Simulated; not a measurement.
**W(CH)(OH)3 (CH₄O₃W): one molecule under many settings**

How do the results and run time of W(CH)(OH)3 (CH₄O₃W) respond when the settings are drawn wide?

The runs use an electronic-structure code, Gaussian basis; the settings change from run to run.

## (1) The relaxed structure

The geometry comes from an earlier relaxation with PBE0-D4/def2-SVP; it is a stationary point, not always the lowest conformer. W takes a core potential in def2 sets; no spin-orbit term is included.

9 atoms, charge 0, spin multiplicity 1.

Atoms are counted from 1 here; the program's logs count them from 0.

Bond lengths: W1–C2 1.745 Å, W1–O4 1.894 Å, W1–O6 1.894 Å, W1–O8 1.894 Å, C2–H3 1.093 Å, O4–H5 0.962 Å, O6–H7 0.962 Å, O8–H9 0.962 Å. Angles: C2–W1–O4 105.7°, C2–W1–O6 105.7°, C2–W1–O8 105.7°, O4–W1–O6 113.0°, O4–W1–O8 113.0°, O6–W1–O8 113.0°, W1–C2–H3 180.0°, W1–O4–H5 124.9°, W1–O6–H7 124.9°, W1–O8–H9 124.9°.

As a file:

```xyz
9
CH4O3W
W    -0.0059   -0.0016   -0.3709
C     0.0219    0.0058    1.3743
H     0.0393    0.0105    2.4669
O     1.7564    0.4312   -0.9138
H     2.4877    0.6112   -0.3153
O    -1.2760    1.3124   -0.8691
H    -1.7804    1.8512   -0.2521
O    -0.5226   -1.7547   -0.8684
H    -0.7202   -2.4660   -0.2517
```

## (2) B3LYP/def2-SVPD

Options: unrestricted orbitals, a grid of angular degree 47.

The input, in.yaml:

```yaml
crystal:
  periodic: [false, false, false]
  atoms:
    - {symbol: W, position_ang: [-0.005919, -0.001585, -0.370851]}
    - {symbol: C, position_ang: [0.021856, 0.005803, 1.374258]}
    - {symbol: H, position_ang: [0.039259, 0.010453, 2.466862]}
    - {symbol: O, position_ang: [1.756397, 0.431239, -0.913764]}
    - {symbol: H, position_ang: [2.487734, 0.611173, -0.315291]}
    - {symbol: O, position_ang: [-1.276045, 1.312379, -0.869052]}
    - {symbol: H, position_ang: [-1.780446, 1.851194, -0.252075]}
    - {symbol: O, position_ang: [-0.522589, -1.754665, -0.868407]}
    - {symbol: H, position_ang: [-0.720236, -2.465989, -0.251680]}
basis:
  gaussian: {orbitals: def2-SVPD, final_grid: {core_spheres: 20, valence_spheres: 16, degree: 47}}
magnetization: {spin_polarized: true, initial_magnetization: 0}
hamiltonian: {xc: {name: B3LYP}}
scf: {omitted_lower_state_checks: [starts]}
output: {forces: true}
```

Run with:

```sh
dft run in.yaml --threads 4 --pin off --events-out ev --progress --plain --max-ram 3916MiB
```

The log of the run, cut to the lines that bear on the results:

```text
Functional definition: B3LYP
  name "B3LYP"
  cite "Stephens, Devlin, Chabalowski & Frisch, J. Phys. Chem. 98, 11623 (1994) doi:10.1021/j100096a001"
  cite "Becke, Phys. Rev. A 38, 3098 (1988) doi:10.1103/PhysRevA.38.3098"
  cite "Lee, Yang & Parr, Phys. Rev. B 37, 785 (1988) doi:10.1103/PhysRevB.37.785"
  cite "Vosko, Wilk & Nusair, Can. J. Phys. 58, 1200 (1980) doi:10.1139/p80-159"
[...]
1336 factors; their error is unknown
[...]
mean field -9067.07525253 eV, -333.2088696463 hartree, gradient 5.9e-5 eV, S^2 0.000000; 0 other end points of the search recorded, 0 dependent functions left out
[...]
reference -9067.07555426 eV, -333.2088807343 hartree; 24, 24 occupied and 132, 132 virtual orbitals, 1336 factors
Total energy: -9067.07555426 eV, -333.2088807343 hartree
Atom 0 at    -0.005919    -0.001585    -0.370851 Å, force     0.001205     0.000561     0.074562 eV/Å
Atom 1 at     0.021856     0.005803     1.374258 Å, force     0.010541     0.002599     0.657619 eV/Å
Atom 2 at     0.039259     0.010453     2.466862 Å, force    -0.001674    -0.000558    -0.105778 eV/Å
Atom 3 at     1.756397     0.431239    -0.913764 Å, force     0.523971     0.128714    -0.222330 eV/Å
Atom 4 at     2.487734     0.611173    -0.315291 Å, force     0.049988     0.012235     0.003745 eV/Å
Atom 5 at    -1.276045     1.312379    -0.869052 Å, force    -0.379088     0.390870    -0.208647 eV/Å
Atom 6 at    -1.780446     1.851194    -0.252075 Å, force    -0.035757     0.037338     0.004658 eV/Å
Atom 7 at    -0.522589    -1.754665    -0.868407 Å, force    -0.155029    -0.522705    -0.209129 eV/Å
Atom 8 at    -0.720236    -2.465989    -0.251680 Å, force    -0.014157    -0.049054     0.005300 eV/Å
Dipole moment:     0.006682     0.001588     0.416383 e Å
Checks for a lower state left out: starts
```

Wall time 3.9 s (4 threads of Intel Xeon 6975P-C, shared host); peak memory 0.57 GiB.

Largest force 0.658 eV/Å, dipole 2.00 D, ⟨S²⟩ 0.000.

## (3) PBE0/def2-TZVP

This run has D3(BJ) with three-body dispersion, the search for lower states set to full.

Edit in.yaml of step 2 so:

```diff
@@ -13,6 +13,4 @@
 basis:
-  gaussian: {orbitals: def2-SVPD, final_grid: {core_spheres: 20, valence_spheres: 16, degree: 47}}
-magnetization: {spin_polarized: true, initial_magnetization: 0}
-hamiltonian: {xc: {name: B3LYP}}
-scf: {omitted_lower_state_checks: [starts]}
-output: {forces: true}
+  gaussian: {orbitals: def2-TZVP}
+hamiltonian: {xc: {name: PBE0}, dispersion: d3bjatm}
+scf: {lower_state_search: full}
```

Same command.

The log of the run, cut to the lines that bear on the results:

```text
Functional definition: PBE0
  name "PBE0"
  cite "Adamo & Barone, J. Chem. Phys. 110, 6158 (1999) doi:10.1063/1.478522"
  cite "Perdew, Burke & Ernzerhof, Phys. Rev. Lett. 77, 3865 (1996) doi:10.1103/PhysRevLett.77.3865"
  parent pbe
[...]
1209 factors; their error is unknown
[...]
mean field -9066.61884366 eV, -333.1920969295 hartree, gradient 4.6e-5 eV, S^2 0.000000; 3 other end points of the search recorded, 0 dependent functions left out
reference -9066.61887250 eV, -333.1920979893 hartree; 24, 24 occupied and 164, 164 virtual orbitals, 1209 factors
Total energy: -9066.78629399 eV, -333.1982506155 hartree
```

It took 3.2 s on 4 threads of Intel Xeon 6975P-C, shared host.

## (4) PBE0/def2-SVPD

Options: charge +1, multiplicity 2.

Edit in.yaml of step 3 so:

```diff
@@ -13,4 +13,6 @@
 basis:
-  gaussian: {orbitals: def2-TZVP}
-hamiltonian: {xc: {name: PBE0}, dispersion: d3bjatm}
-scf: {lower_state_search: full}
+  gaussian: {orbitals: def2-SVPD}
+total_charge: 1
+magnetization: {spin_polarized: true, initial_magnetization: 1}
+hamiltonian: {xc: {name: PBE0}}
+scf: {omitted_lower_state_checks: [starts]}
```

Launched as before.

The log of the run, cut to the lines that bear on the results:

```text
Functional definition: PBE0
  name "PBE0"
  cite "Adamo & Barone, J. Chem. Phys. 110, 6158 (1999) doi:10.1063/1.478522"
  cite "Perdew, Burke & Ernzerhof, Phys. Rev. Lett. 77, 3865 (1996) doi:10.1103/PhysRevLett.77.3865"
  parent pbe
[...]
1336 factors; their error is unknown
[...]
mean field -9048.95439067 eV, -332.5429402555 hartree, gradient 2.3e-6 eV, S^2 0.754707; 0 other end points of the search recorded, 0 dependent functions left out
reference -9048.95443548 eV, -332.5429419023 hartree; 24, 23 occupied and 132, 133 virtual orbitals, 1336 factors
Total energy: -9048.95443548 eV, -332.5429419023 hartree
Checks for a lower state left out: starts
```

Run time: 22 s. Hardware: 4 threads of Intel Xeon 6975P-C, shared host; peak memory 0.7 GiB.

⟨S²⟩ 0.755.

## (5) wB97M-V/def2-SVP

This run has a grid of angular degree 23.

Edit in.yaml of step 4 so:

```diff
@@ -13,6 +13,3 @@
 basis:
-  gaussian: {orbitals: def2-SVPD}
-total_charge: 1
-magnetization: {spin_polarized: true, initial_magnetization: 1}
-hamiltonian: {xc: {name: PBE0}}
-scf: {omitted_lower_state_checks: [starts]}
+  gaussian: {orbitals: def2-SVP, final_grid: {core_spheres: 8, valence_spheres: 7, degree: 23}}
+hamiltonian: {xc: {name: wB97M-V}}
```

The command is unchanged.

The log of the run, cut to the lines that bear on the results:

```text
Functional definition: wB97M-V
  name "wB97M-V"
  cite "Mardirossian & Head-Gordon, J. Chem. Phys. 144, 214110 (2016) doi:10.1063/1.4952647"
  cite "Becke, J. Chem. Phys. 107, 8554 (1997) doi:10.1063/1.475007"
  cite "Vydrov & Van Voorhis, J. Chem. Phys. 133, 244103 (2010) doi:10.1063/1.3521275"
  # Of w^i u^j: cxij and so on, Table III.
[...]
  gx(w, u) = 1 - cx + cx01*u + cx10*w
  gss(w, u) = css00 + css04*u^4 + css10*w + css20*w^2 + css43*w^4*u^3
  gos(w, u) = cos00 + cos10*w + (cos20 + cos21*u)*w^2 + (cos60 + cos61*u)*w^6
[...]
      + integral(e_c_pw_mod_opposite_spin*gos(b97_w_opposite, b97_u_opposite)) + vv10(b, c)
1141 factors; their error is unknown
250 factors; integrals over basis functions are off by at most 4.7e-5 eV
[...]
mean field -9060.35579014 eV, -332.9619339579 hartree, gradient 3.7e-5 eV, S^2 0.000000; 0 other end points of the search recorded, 0 dependent functions left out
reference -9060.35587498 eV, -332.9619370757 hartree; 24, 24 occupied and 84, 84 virtual orbitals, 1141 factors
Total energy: -9060.35587498 eV, -332.9619370757 hartree
```

Wall time 1.2 s (4 threads of Intel Xeon 6975P-C, shared host).

## (6) The runs in one table

| level | charge | multiplicity | geometry | functions | energy (eV) | time |
| --- | --- | --- | --- | --- | --- | --- |
| B3LYP/def2-SVPD | 0 | 1 | relaxed | 156 | -9067.076 | 3.9 s |
| PBE0/def2-TZVP | 0 | 1 | relaxed | 188 | -9066.786 | 3.2 s |
| PBE0/def2-SVPD | 1 | 2 | relaxed | 156 | -9048.954 | 22 s |
| wB97M-V/def2-SVP | 0 | 1 | relaxed | 108 | -9060.356 | 1.2 s |

## (7) Outcome

```
                                         quantity                    value
                                             runs                        4
                                         quickest  wB97M-V/def2-SVP, 1.2 s
                                          slowest     PBE0/def2-SVPD, 22 s
spread of total energies, same state and geometry                   6.7 eV
```

**Reading.** Run time spans a factor of 17, from wB97M-V/def2-SVP to PBE0/def2-SVPD. The jobs differ in tasks and options as well as level. Total energies at one charge and spin differ by 7 eV between levels, so only differences within one level mean anything. 
